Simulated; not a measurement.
# CdTe: the cost of one run

Program: an electronic-structure code. Level of theory: DFT PBE, scalar-relativistic, plane waves, PAW. These are calculated values, not measurements.

1 further run of the same task is left out (set aside as unsound or not needed).

### 1 The structure to begin with

Symmetry: P6_3mc, No. 186, hexagonal system. Conventional cell: a = 4.677 Å, b = 4.677 Å, c = 7.665 Å, α = 90.00°, β = 90.00°, γ = 120.00°. Cd (site symmetry 3m) is surrounded by 4 Te at 2.87 Å. Te (site symmetry 3m) has 4 Cd at 2.87 Å as nearest neighbours.

Coordinates:

```
CELL_PARAMETERS angstrom
4.67673 0.00000 0.00000
-2.33837 4.05017 0.00000
0.00000 0.00000 7.66549
ATOMIC_POSITIONS crystal
Cd 0.33333 0.66667 0.00022
Cd 0.66667 0.33333 0.50022
Te 0.33333 0.66667 0.37478
Te 0.66667 0.33333 0.87478
```

It goes back to an entry of the Materials Project, which need not be the stable form.

This cell was relaxed beforehand with the same method: volume 36.30 Å³/atom, gap on the mesh 0.61 eV.

The bulk reference comes from a run made before at the same settings: -7617.6646 eV/atom.

### 2 Cutting the (001) slab

Planes are indexed in the bulk's conventional cell (P6_3mc (No. 186)), a = 4.677 Å, b = 4.677 Å, c = 7.665 Å, α = 90.00°, β = 90.00°, γ = 120.00°.

The slab is a (001) slab, 12.5 Å thick as cut, with 15 Å of vacuum; its outer planes are Cd (top) and Te (bottom).

The slab as cut. Its planes from the bottom up:

```
plane  atoms per cell  height over the lowest (Å)
    1              Te                        0.00
    2              Cd                        0.96
    3              Te                        3.83
    4              Cd                        4.79
    5              Te                        7.67
    6              Cd                        8.63
    7              Te                       11.50
    8              Cd                       12.46
```

### 3 The slab as cut, atoms at the bulk's places

The cell repeats along c, and a dipole correction in the vacuum removes the field between the copies.

The input, input.yaml:

```yaml
crystal:
  lattice:
    - [4.6767318274, 0.0, 0.0]
    - [-2.3383659137, 4.0501685692, 0.0]
    - [0.0, 0.0, 27.459802496]
  atoms:
    - { symbol: Te, position: [0.6666666667, 0.3333333333, 0.2731265092] }
    - { symbol: Cd, position: [0.3333333333, 0.6666666667, 0.3081437492] }
    - { symbol: Te, position: [0.3333333333, 0.6666666667, 0.4127030897] }
    - { symbol: Cd, position: [0.6666666667, 0.3333333333, 0.4477203298] }
    - { symbol: Te, position: [0.6666666667, 0.3333333333, 0.5522796702] }
    - { symbol: Cd, position: [0.3333333333, 0.6666666667, 0.5872969103] }
    - { symbol: Te, position: [0.3333333333, 0.6666666667, 0.6918562508] }
    - { symbol: Cd, position: [0.6666666667, 0.3333333333, 0.7268734908] }
basis:
  ecutwfc: 420
kpoints:
  mp_grid: { grid: [6, 6, 1] }
hamiltonian:
  xc: pbe
scf:
  occupations: { method: gaussian, width: 0.05 }
output:
  forces: true
  stress: true
  eigenvalues: true
  write_density: true
  write_potential: true
  elf: true
  volumetric_format: npy
efield:
  axis: 3
  dipole_correction: true
  ramp_width: 0.04
```

Started as:

```bash
$ dft run input.yaml --threads 1 --pin off --max-ram 2560MiB --backend cpu --events-out ev --progress --plain --runs-dir out
```

Q: Estimate wall time and peak memory on 1 thread of Intel Xeon Platinum 8488C (Sapphire Rapids), shared host.

About 46 s, with a peak of 0.78 GiB.
